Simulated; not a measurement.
# C35H36 atom sphere (C35H36): one molecule under many settings, part 2 of 2

Gaussian basis; the settings change from run to run. The steps go on from the part before.

## Step 4: PBE0/6-31G*

This run has density fitting with def2-universal-jkfit, finite nuclei, the search for lower states set to off.

in.yaml

```yaml
crystal:
  periodic: [false, false, false]
  atoms:
    - {symbol: C, position_ang: [-1.785128, -1.782623, -0.016827]}
    - {symbol: C, position_ang: [-1.782404, -0.014294, -1.785438]}
    - {symbol: C, position_ang: [-3.569447, 0.002446, -0.002974]}
    - {symbol: C, position_ang: [-1.785387, 0.016818, 1.782388]}
    - {symbol: C, position_ang: [-1.782659, 1.785147, 0.013758]}
    - {symbol: C, position_ang: [-0.015153, -1.783993, -1.783799]}
    - {symbol: C, position_ang: [-0.002633, -3.569452, 0.000288]}
    - {symbol: C, position_ang: [0.012632, -1.783755, 1.784023]}
    - {symbol: C, position_ang: [1.782602, -1.785178, 0.017033]}
    - {symbol: C, position_ang: [0.003079, -0.000286, -3.569479]}
    - {symbol: C, position_ang: [0.018180, 1.783752, -1.784028]}
    - {symbol: C, position_ang: [1.785426, 0.014034, -1.782373]}
    - {symbol: C, position_ang: [-0.000010, 0.000005, -0.000015]}
    - {symbol: C, position_ang: [-0.015653, 1.784042, 1.783735]}
    - {symbol: C, position_ang: [1.782377, -0.016555, 1.785373]}
    - {symbol: C, position_ang: [1.785160, 1.782634, -0.014048]}
    - {symbol: C, position_ang: [-0.002988, 0.000296, 3.569436]}
    - {symbol: C, position_ang: [0.002558, 3.569448, -0.000222]}
    - {symbol: C, position_ang: [3.569450, -0.002467, 0.003070]}
    - {symbol: C, position_ang: [-2.683757, -0.883439, -0.887476]}
    - {symbol: C, position_ang: [-0.886390, -2.683307, -0.885854]}
    - {symbol: C, position_ang: [-0.883585, -0.884810, -2.684618]}
    - {symbol: C, position_ang: [-0.903124, -0.901015, 0.901016]}
    - {symbol: C, position_ang: [-0.900334, 0.902301, -0.902582]}
    - {symbol: C, position_ang: [-2.684019, 0.887192, 0.882908]}
    - {symbol: C, position_ang: [-0.886876, 0.886100, 2.683071]}
    - {symbol: C, position_ang: [-0.884103, 2.684583, 0.884296]}
    - {symbol: C, position_ang: [0.901848, -0.902434, -0.900907]}
    - {symbol: C, position_ang: [0.882549, -2.684471, 0.886190]}
    - {symbol: C, position_ang: [0.882353, -0.885669, 2.684682]}
    - {symbol: C, position_ang: [2.682507, -0.887105, 0.887560]}
    - {symbol: C, position_ang: [0.888160, 0.884428, -2.683218]}
    - {symbol: C, position_ang: [0.887891, 2.683207, -0.884710]}
    - {symbol: C, position_ang: [2.685265, 0.883303, -0.883032]}
    - {symbol: C, position_ang: [0.901589, 0.901156, 0.902404]}
    - {symbol: H, position_ang: [-2.427198, -2.423259, 0.631170]}
    - {symbol: H, position_ang: [-2.422524, 0.634608, -2.427103]}
    - {symbol: H, position_ang: [-4.231355, -0.628920, 0.628386]}
    - {symbol: H, position_ang: [-4.229702, 0.634557, -0.635314]}
    - {symbol: H, position_ang: [-2.427450, -0.631184, 2.423023]}
    - {symbol: H, position_ang: [-2.422770, 2.426658, -0.635318]}
    - {symbol: H, position_ang: [0.633441, -2.425582, -2.424322]}
    - {symbol: H, position_ang: [-0.635584, -4.229869, 0.631627]}
    - {symbol: H, position_ang: [0.629150, -4.231226, -0.630803]}
    - {symbol: H, position_ang: [-0.636856, -2.424315, 2.424665]}
    - {symbol: H, position_ang: [2.423761, -2.426826, -0.630867]}
    - {symbol: H, position_ang: [-0.627655, 0.631850, -4.231249]}
    - {symbol: H, position_ang: [0.635046, -0.632599, -4.229898]}
    - {symbol: H, position_ang: [-0.629329, 2.425264, -2.425720]}
    - {symbol: H, position_ang: [2.426606, -0.634967, -2.422879]}
    - {symbol: H, position_ang: [0.632777, 2.424735, 2.425322]}
    - {symbol: H, position_ang: [2.423407, 0.631528, 2.426962]}
    - {symbol: H, position_ang: [2.426148, 2.423345, 0.634947]}
    - {symbol: H, position_ang: [-0.635784, -0.630951, 4.230087]}
    - {symbol: H, position_ang: [0.628744, 0.631705, 4.230951]}
    - {symbol: H, position_ang: [-0.628173, 4.231025, -0.632556]}
    - {symbol: H, position_ang: [0.634320, 4.230058, 0.632098]}
    - {symbol: H, position_ang: [4.230769, -0.634661, -0.628081]}
    - {symbol: H, position_ang: [4.230290, 0.628962, 0.635488]}
    - {symbol: H, position_ang: [-3.319403, -1.528861, -1.533785]}
    - {symbol: H, position_ang: [-1.532154, -3.318542, -1.532225]}
    - {symbol: H, position_ang: [-1.529322, -1.530273, -3.320810]}
    - {symbol: H, position_ang: [-3.319818, 1.533525, 1.528155]}
    - {symbol: H, position_ang: [-1.532790, 1.532468, 3.318154]}
    - {symbol: H, position_ang: [-1.530056, 3.320755, 1.529561]}
    - {symbol: H, position_ang: [1.527391, -3.320577, 1.532631]}
    - {symbol: H, position_ang: [1.527198, -1.531954, 3.320936]}
    - {symbol: H, position_ang: [3.317221, -1.533330, 1.533984]}
    - {symbol: H, position_ang: [1.534997, 1.529778, -3.318398]}
    - {symbol: H, position_ang: [1.534709, 3.318407, -1.530064]}
    - {symbol: H, position_ang: [3.321962, 1.528649, -1.528377]}
basis:
  gaussian: {orbitals: "6-31G*", fitting: {mean_field: def2-universal-jkfit}, nuclear_model: gaussian}
hamiltonian: {xc: {name: PBE0}}
scf: {lower_state_search: off}
```

Launch:

```sh
$ dft run in.yaml --threads 2 --pin off --events-out ev --progress --plain --max-ram 32768MiB --backend cuda --devices 0, --max-vram 18GiB
```

The log of the run:

```text
Functional definition: PBE0
  name "PBE0"
  cite "Adamo & Barone, J. Chem. Phys. 110, 6158 (1999) doi:10.1063/1.478522"
  cite "Perdew, Burke & Ernzerhof, Phys. Rev. Lett. 77, 3865 (1996) doi:10.1103/PhysRevLett.77.3865"
  parent pbe
  parameter a = 0.25
  parameter kappa = 0.804
  parameter beta = 0.06672455060314922
  exchange = (1 - a)*pbe_x(kappa = kappa, mu = beta*pi^2/3) + a*exact_x
  correlation = pbe_c(beta = beta)
these checks for a lower state are left out or cut short: stability, starts, cluster_reference, orbital_swaps, neighbouring_geometries, increment
3273 factors; integrals over basis functions are off by at most 4.5e-2 eV
mean field evaluation 1: about -36821.1379 eV, gradient 1.0e2 eV
mean field evaluation 2: about -36788.1251 eV, gradient 1.6e2 eV
mean field evaluation 4: about -36845.6951 eV, gradient 7.9e0 eV
mean field evaluation 8: about -36845.5839 eV, gradient 1.0e-1 eV
mean field evaluation 16: about -36845.5839 eV, gradient 3.1e-5 eV
mean field -36845.58392145 eV, -1354.0502342795 hartree, gradient 4.5e-6 eV, S^2 0.000000; 0 other end points of the search recorded, 0 dependent functions left out
reference -36845.58395865 eV, -1354.0502356464 hartree; 123, 123 occupied and 474, 474 virtual orbitals, 3273 factors
Total energy: -36845.58395865 eV, -1354.0502356464 hartree
Checks for a lower state left out: stability, starts, cluster_reference, orbital_swaps, neighbouring_geometries, increment
```

Run time: 18 s. Hardware: 1 × H100 (card shared with other runs) with 2 threads of AMD EPYC 7R13, shared host.

## Step 5: r2SCAN0/6-31G

Options: density fitting with def2-universal-jkfit, a grid of angular degree 23, D3(BJ) with three-body dispersion, high accuracy, the search for lower states set to light.

Edit in.yaml of step 4 so:

```diff
@@ -75,4 +75,6 @@
 basis:
-  gaussian: {orbitals: "6-31G*", fitting: {mean_field: def2-universal-jkfit}, nuclear_model: gaussian}
-hamiltonian: {xc: {name: PBE0}}
-scf: {lower_state_search: off}
+  gaussian: {orbitals: 6-31G, fitting: {mean_field: def2-universal-jkfit}, final_grid: {core_spheres: 8, valence_spheres: 7, degree: 23}}
+hamiltonian: {xc: {name: r2SCAN0}, dispersion: d3bjatm}
+accuracy: high
+scf: {lower_state_search: light}
+output: {forces: true}
```

The command is unchanged.

The log of the run:

```text
Functional definition: r2SCAN0
  name "r2SCAN0"
  cite "Bursch, Neugebauer, Ehlert & Grimme, J. Chem. Phys. 156, 134105 (2022) doi:10.1063/5.0086040"
  cite "Furness, Kaplan, Ning, Perdew & Sun, J. Phys. Chem. Lett. 11, 8208 (2020) doi:10.1021/acs.jpclett.0c02405"
  cite "Furness, Kaplan, Ning, Perdew & Sun, J. Phys. Chem. Lett. 11, 9248 (2020) doi:10.1021/acs.jpclett.0c03077"
  parent r2scan
  parameter a = 0.25
  parameter k0 = 0.174
  parameter k1 = 0.065
  parameter a1 = 4.9479
  exchange = (1 - a)*r2scan_x(k0 = k0, k1 = k1, a1 = a1) + a*exact_x
  correlation = r2scan_c
3273 factors; integrals over basis functions are off by at most 3.3e-2 eV
mean field evaluation 1: about -36834.1819 eV, gradient 9.1e1 eV
mean field evaluation 2: about -36813.5163 eV, gradient 1.3e2 eV
mean field evaluation 4: about -36854.6938 eV, gradient 5.9e0 eV
mean field evaluation 8: about -36854.7298 eV, gradient 2.7e-1 eV
mean field evaluation 16: about -36854.7299 eV, gradient 2.5e-5 eV
mean field -36854.72994760 eV, -1354.3863445411 hartree, gradient 2.7e-8 eV, S^2 0.000000; 0 other end points of the search recorded, 0 dependent functions left out
the calculation of the forces begins
reference -36854.72994943 eV, -1354.3863446085 hartree; 123, 123 occupied and 264, 264 virtual orbitals, 3273 factors
Total energy: -36856.24409408 eV, -1354.4419883979 hartree
Atom 0 at    -1.785128    -1.782623    -0.016827 Å, force    -0.158471    -0.158437     0.308387 eV/Å
Atom 1 at    -1.782404    -0.014294    -1.785438 Å, force    -0.157699     0.308844    -0.158190 eV/Å
Atom 2 at    -3.569447     0.002446    -0.002974 Å, force    -0.437597     0.000191    -0.000606 eV/Å
Atom 3 at    -1.785387     0.016818     1.782388 Å, force    -0.158155    -0.308422     0.158024 eV/Å
Atom 4 at    -1.782659     1.785147     0.013758 Å, force    -0.157744     0.158518    -0.308581 eV/Å
Atom 5 at    -0.015153    -1.783993    -1.783799 Å, force     0.308662    -0.158742    -0.158282 eV/Å
Atom 6 at    -0.002633    -3.569452     0.000288 Å, force    -0.000128    -0.438108    -0.000095 eV/Å
Atom 7 at     0.012632    -1.783755     1.784023 Å, force    -0.308821    -0.158185     0.158314 eV/Å
Atom 8 at     1.782602    -1.785178     0.017033 Å, force     0.158133    -0.158662    -0.308080 eV/Å
Atom 9 at     0.003079    -0.000286    -3.569479 Å, force     0.000303     0.000112    -0.437867 eV/Å
Atom 10 at     0.018180     1.783752    -1.784028 Å, force    -0.308329     0.158598    -0.158506 eV/Å
Atom 11 at     1.785426     0.014034    -1.782373 Å, force     0.157976    -0.308795    -0.158297 eV/Å
Atom 12 at    -0.000010     0.000005    -0.000015 Å, force     0.000184    -0.000087    -0.000101 eV/Å
Atom 13 at    -0.015653     1.784042     1.783735 Å, force     0.308383     0.158057     0.158476 eV/Å
Atom 14 at     1.782377    -0.016555     1.785373 Å, force     0.157916     0.308384     0.158532 eV/Å
Atom 15 at     1.785160     1.782634    -0.014048 Å, force     0.157932     0.158501     0.308542 eV/Å
Atom 16 at    -0.002988     0.000296     3.569436 Å, force    -0.000351     0.000107     0.437991 eV/Å
Atom 17 at     0.002558     3.569448    -0.000222 Å, force     0.000101     0.438066    -0.000470 eV/Å
Atom 18 at     3.569450    -0.002467     0.003070 Å, force     0.437679    -0.000477     0.000185 eV/Å
Atom 19 at    -2.683757    -0.883439    -0.887476 Å, force    -0.146149    -0.247094    -0.247536 eV/Å
Atom 20 at    -0.886390    -2.683307    -0.885854 Å, force    -0.247832    -0.145558    -0.247523 eV/Å
Atom 21 at    -0.883585    -0.884810    -2.684618 Å, force    -0.247925    -0.247817    -0.145544 eV/Å
Atom 22 at    -0.903124    -0.901015     0.901016 Å, force     0.098823     0.099190    -0.098988 eV/Å
Atom 23 at    -0.900334     0.902301    -0.902582 Å, force     0.098738    -0.099449     0.099299 eV/Å
Atom 24 at    -2.684019     0.887192     0.882908 Å, force    -0.145763     0.248005     0.247567 eV/Å
Atom 25 at    -0.886876     0.886100     2.683071 Å, force    -0.247608     0.247562     0.145223 eV/Å
Atom 26 at    -0.884103     2.684583     0.884296 Å, force    -0.247902     0.145559     0.247507 eV/Å
Atom 27 at     0.901848    -0.902434    -0.900907 Å, force    -0.098841     0.099588     0.098925 eV/Å
Atom 28 at     0.882549    -2.684471     0.886190 Å, force     0.247858    -0.145502     0.247808 eV/Å
Atom 29 at     0.882353    -0.885669     2.684682 Å, force     0.247386    -0.247906     0.145760 eV/Å
Atom 30 at     2.682507    -0.887105     0.887560 Å, force     0.145580    -0.247559     0.247753 eV/Å
Atom 31 at     0.888160     0.884428    -2.683218 Å, force     0.247925     0.247677    -0.145244 eV/Å
Atom 32 at     0.887891     2.683207    -0.884710 Å, force     0.247901     0.145323    -0.247285 eV/Å
Atom 33 at     2.685265     0.883303    -0.883032 Å, force     0.146158     0.247446    -0.247530 eV/Å
Atom 34 at     0.901589     0.901156     0.902404 Å, force    -0.098540    -0.099001    -0.099148 eV/Å
Atom 35 at    -2.427198    -2.423259     0.631170 Å, force     0.260169     0.259773    -0.276107 eV/Å
Atom 36 at    -2.422524     0.634608    -2.427103 Å, force     0.259511    -0.276399     0.259992 eV/Å
Atom 37 at    -4.231355    -0.628920     0.628386 Å, force     0.315831     0.284181    -0.284240 eV/Å
Atom 38 at    -4.229702     0.634557    -0.635314 Å, force     0.315384    -0.284273     0.284640 eV/Å
Atom 39 at    -2.427450    -0.631184     2.423023 Å, force     0.260140     0.276086    -0.259788 eV/Å
Atom 40 at    -2.422770     2.426658    -0.635318 Å, force     0.259577    -0.260127     0.276575 eV/Å
Atom 41 at     0.633441    -2.425582    -2.424322 Å, force    -0.276370     0.260082     0.259811 eV/Å
Atom 42 at    -0.635584    -4.229869     0.631627 Å, force     0.285116     0.315244    -0.284058 eV/Å
Atom 43 at     0.629150    -4.231226    -0.630803 Å, force    -0.284288     0.316286     0.283981 eV/Å
Atom 44 at    -0.636856    -2.424315     2.424665 Å, force     0.276611     0.259610    -0.259876 eV/Å
Atom 45 at     2.423761    -2.426826    -0.630867 Å, force    -0.259843     0.260332     0.276011 eV/Å
Atom 46 at    -0.627655     0.631850    -4.231249 Å, force     0.283829    -0.284346     0.316132 eV/Å
Atom 47 at     0.635046    -0.632599    -4.229898 Å, force    -0.284465     0.284437     0.315278 eV/Å
Atom 48 at    -0.629329     2.425264    -2.425720 Å, force     0.275982    -0.260104     0.260104 eV/Å
Atom 49 at     2.426606    -0.634967    -2.422879 Å, force    -0.259801     0.276453     0.259599 eV/Å
Atom 50 at     0.632777     2.424735     2.425322 Å, force    -0.276412    -0.259794    -0.260187 eV/Å
Atom 51 at     2.423407     0.631528     2.426962 Å, force    -0.259876    -0.276078    -0.260101 eV/Å
Atom 52 at     2.426148     2.423345     0.634947 Å, force    -0.259822    -0.259811    -0.276452 eV/Å
Atom 53 at    -0.635784    -0.630951     4.230087 Å, force     0.284932     0.283999    -0.315506 eV/Å
Atom 54 at     0.628744     0.631705     4.230951 Å, force    -0.284411    -0.284200    -0.315760 eV/Å
Atom 55 at    -0.628173     4.231025    -0.632556 Å, force     0.283659    -0.315880     0.284486 eV/Å
Atom 56 at     0.634320     4.230058     0.632098 Å, force    -0.284281    -0.315422    -0.284550 eV/Å
Atom 57 at     4.230769    -0.634661    -0.628081 Å, force    -0.315896     0.284407     0.284152 eV/Å
Atom 58 at     4.230290     0.628962     0.635488 Å, force    -0.315372    -0.284265    -0.284786 eV/Å
Atom 59 at    -3.319403    -1.528861    -1.533785 Å, force     0.271103     0.284372     0.284808 eV/Å
Atom 60 at    -1.532154    -3.318542    -1.532225 Å, force     0.284677     0.270552     0.285012 eV/Å
Atom 61 at    -1.529322    -1.530273    -3.320810 Å, force     0.284662     0.284662     0.271146 eV/Å
Atom 62 at    -3.319818     1.533525     1.528155 Å, force     0.270982    -0.284820    -0.284428 eV/Å
Atom 63 at    -1.532790     1.532468     3.318154 Å, force     0.284665    -0.285008    -0.270517 eV/Å
Atom 64 at    -1.530056     3.320755     1.529561 Å, force     0.284851    -0.271053    -0.284537 eV/Å
Atom 65 at     1.527391    -3.320577     1.532631 Å, force    -0.284332     0.271094    -0.285042 eV/Å
Atom 66 at     1.527198    -1.531954     3.320936 Å, force    -0.284262     0.284987    -0.270970 eV/Å
Atom 67 at     3.317221    -1.533330     1.533984 Å, force    -0.270631     0.284773    -0.284898 eV/Å
Atom 68 at     1.534997     1.529778    -3.318398 Å, force    -0.285060    -0.284482     0.270669 eV/Å
Atom 69 at     1.534709     3.318407    -1.530064 Å, force    -0.285040    -0.270757     0.284589 eV/Å
Atom 70 at     3.321962     1.528649    -1.528377 Å, force    -0.271300    -0.284437     0.284401 eV/Å
Dipole moment:    -0.000005     0.000002    -0.000012 e Å
```

Wall time 15 s (1 × H100 (card shared with other runs) with 2 threads of AMD EPYC 7R13, shared host); peak host memory 1.4 GiB.

Largest force 0.511 eV/Å, dipole 0.00 D.

## Step 6: The runs in one table

```tsv
level	charge	multiplicity	geometry	functions	energy (eV)	time
RPA/6-31G*	0	1	shaken	597	-36755.870	31 s
BHLYP/6-31G	-1	2	scaled	387	-36846.810	28 s
PBE0/6-31G*	0	1	relaxed	597	-36845.584	18 s
r2SCAN0/6-31G	0	1	relaxed	387	-36856.244	15 s
```

## Step 7: Results

The summary covers parts 1 to 2.

| quantity | value |
| --- | --- |
| runs | 4 |
| quickest | r2SCAN0/6-31G, 15 s |
| slowest | RPA/6-31G*, 31 s |
| spread of total energies, same state and geometry | 10.7 eV |

RPA/6-31G* took 2 times as long as r2SCAN0/6-31G. The jobs differ in tasks and options as well as level. At the PBE-D4/def2-SVP geometry and in the same state, runs without warnings or point charges leave forces up to 0.51 eV/Å (r2SCAN0/6-31G).
